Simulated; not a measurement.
**Molecular dynamics of Mg6Re2H13, charge -1**

input.yaml

```yaml
accuracy: low
crystal:
  lattice:
    - [4.824358, 0.0, 0.0]
    - [-2.412179, 4.178016, 0.0]
    - [0.0, 0.0, 10.546542]
  atoms:
    - { symbol: Mg, position: [0.6666667, 0.3333333, 0.9320203] }
    - { symbol: Mg, position: [0.3333333, 0.6666667, 0.0679797] }
    - { symbol: Mg, position: [0.3333333, 0.6666667, 0.4320203] }
    - { symbol: Mg, position: [0.6666667, 0.3333333, 0.5679797] }
    - { symbol: Mg, position: [0.0, 0.0, 0.75] }
    - { symbol: Mg, position: [0.0, 0.0, 0.25] }
    - { symbol: Re, position: [0.0, 0.0, 0.0] }
    - { symbol: Re, position: [0.0, 0.0, 0.5] }
    - { symbol: H, position: [0.8311982, 0.6623965, 0.4021457] }
    - { symbol: H, position: [0.3376035, 0.1688018, 0.4021457] }
    - { symbol: H, position: [0.8311982, 0.1688018, 0.4021457] }
    - { symbol: H, position: [0.1688018, 0.3376035, 0.5978543] }
    - { symbol: H, position: [0.6623965, 0.8311982, 0.5978543] }
    - { symbol: H, position: [0.1688018, 0.8311982, 0.5978543] }
    - { symbol: H, position: [0.1688018, 0.3376035, 0.9021457] }
    - { symbol: H, position: [0.6623965, 0.8311982, 0.9021457] }
    - { symbol: H, position: [0.8311982, 0.6623965, 0.0978543] }
    - { symbol: H, position: [0.3376035, 0.1688018, 0.0978543] }
    - { symbol: H, position: [0.8311982, 0.1688018, 0.0978543] }
    - { symbol: H, position: [0.6666667, 0.3333333, 0.75] }
    - { symbol: H, position: [0.3333333, 0.6666667, 0.25] }
total_charge: -1
basis:
  ecutwfc: 420.0
kpoints:
  mp_grid: { grid: [2, 2, 1] }
hamiltonian:
  xc: pbesol
scf:
  occupations: { method: fermi_dirac, width: 0.05 }
  lower_state_search: "off"
md:
  timestep: 0.5
  n_steps: 350
  ensemble: nve
  temperature: 1800.0
  initial_velocities: maxwell_boltzmann
  seed: 822905
```

Launched with:

```bash
$ dft run input.yaml --threads 1 --pin off --max-ram 3072MiB --backend cpu --events-out ev --progress --plain --runs-dir out
```

It starts from an unrelaxed structure (largest force component 0.99 eV/Å).

Output, in part (step lines):

```
md step     0: t =     0.00 fs  T =  1800.0 K  F+E_penalty+E_count = -33147.25327859 eV  E_kin = 4.653360 eV  conserved = -33142.59991863 eV  (13 SCF iters)
md step     1: t =     0.50 fs  T =  1786.2 K  F+E_penalty+E_count = -33147.21798365 eV  E_kin = 4.617625 eV  conserved = -33142.60035874 eV  (9 SCF iters)
md step     2: t =     1.00 fs  T =  1735.3 K  F+E_penalty+E_count = -33147.08613188 eV  E_kin = 4.486054 eV  conserved = -33142.60007812 eV  (9 SCF iters)
md step     3: t =     1.50 fs  T =  1650.4 K  F+E_penalty+E_count = -33146.86557034 eV  E_kin = 4.266723 eV  conserved = -33142.59884775 eV  (9 SCF iters)
md step     4: t =     2.00 fs  T =  1540.4 K  F+E_penalty+E_count = -33146.57891145 eV  E_kin = 3.982305 eV  conserved = -33142.59660619 eV  (9 SCF iters)
md step     5: t =     2.50 fs  T =  1419.7 K  F+E_penalty+E_count = -33146.26385755 eV  E_kin = 3.670209 eV  conserved = -33142.59364849 eV  (5 SCF iters)
md step     6: t =     3.00 fs  T =  1306.4 K  F+E_penalty+E_count = -33145.96812247 eV  E_kin = 3.377414 eV  conserved = -33142.59070885 eV  (4 SCF iters)
md step     7: t =     3.50 fs  T =  1218.2 K  F+E_penalty+E_count = -33145.73806307 eV  E_kin = 3.149311 eV  conserved = -33142.58875163 eV  (4 SCF iters)
[... lines left out ...]
md step   350: t =   175.00 fs  T =  1191.5 K  F+E_penalty+E_count = -33145.67559439 eV  E_kin = 3.080393 eV  conserved = -33142.59520099 eV  (8 SCF iters)
```

The steps, from the saved trajectory:

```
time (fs)  T (K)  potential energy less start (eV)  conserved less start (meV/atom)
      0.0   1800                             0.000                             0.00
      5.5   1204                             1.546                             0.25
     11.0   1053                             1.938                             0.33
     16.5   1054                             1.935                             0.37
     22.0   1053                             1.935                             0.23
     27.5    873                             2.401                             0.25
     33.0    999                             2.075                             0.23
     38.5   1102                             1.809                             0.18
     44.0    808                             2.572                             0.38
     49.5    906                             2.317                             0.32
     55.0    914                             2.296                             0.31
     60.5   1045                             1.955                             0.20
     66.0    796                             2.602                             0.31
     71.5   1013                             2.039                             0.19
     77.0    728                             2.778                             0.39
     82.5    871                             2.407                             0.30
     88.0    835                             2.503                             0.33
     93.5   1079                             1.867                             0.16
     99.0   1129                             1.738                             0.19
    104.5   1079                             1.870                             0.29
    110.0   1122                             1.759                             0.28
    115.5    968                             2.157                             0.32
    121.0   1046                             1.953                             0.21
    126.5    931                             2.254                             0.34
    132.0   1130                             1.738                             0.23
    137.5    803                             2.586                             0.46
    143.0   1190                             1.582                             0.24
    148.5    898                             2.339                             0.38
    154.0   1182                             1.602                             0.17
    159.5   1052                             1.942                             0.32
    165.0   1047                             1.953                             0.30
    170.5   1195                             1.570                             0.28
```

All steps were run. The conserved energy stayed within 0.54 meV per atom of its start (net change 0.22 meV per atom), so the integration is sound. A run of 0.17 ps of so small a system gives no equilibrium averages. Limits of this set-up: coarse k mesh, low accuracy level, charged cell in a uniform background, uncorrected.

Mean squared displacements from the first frame to the last, about the centre of mass: Mg 0.07 Å², Re 0.04 Å², H 0.17 Å².

Last frame:

```xyz
21
Lattice="4.8244 0.0000 0.0000 -2.4122 4.1780 0.0000 0.0000 0.0000 10.5465" Properties=species:S:1:pos:R:3
Mg 2.547 1.546 9.731
Mg 0.128 2.748 0.635
Mg 0.235 2.848 4.570
Mg 2.561 1.421 6.051
Mg 0.273 -0.230 7.886
Mg -0.196 0.276 2.678
Re -0.245 0.019 0.034
Re 0.148 -0.055 5.253
H 2.658 2.744 4.121
H 1.464 0.672 4.163
H 3.783 0.689 4.377
H -0.284 1.225 6.324
H 1.297 3.612 6.222
H -0.701 3.833 5.995
H -0.367 1.189 9.291
H 0.763 3.763 9.526
H 2.104 2.820 1.022
H 1.099 0.471 0.875
H 3.560 0.929 1.192
H 2.807 1.844 8.013
H 0.384 2.488 2.786
```

Time of the run: 11 min on 1 thread of Arm Neoverse V2, with other jobs on the host, peak memory 0.51 GiB.
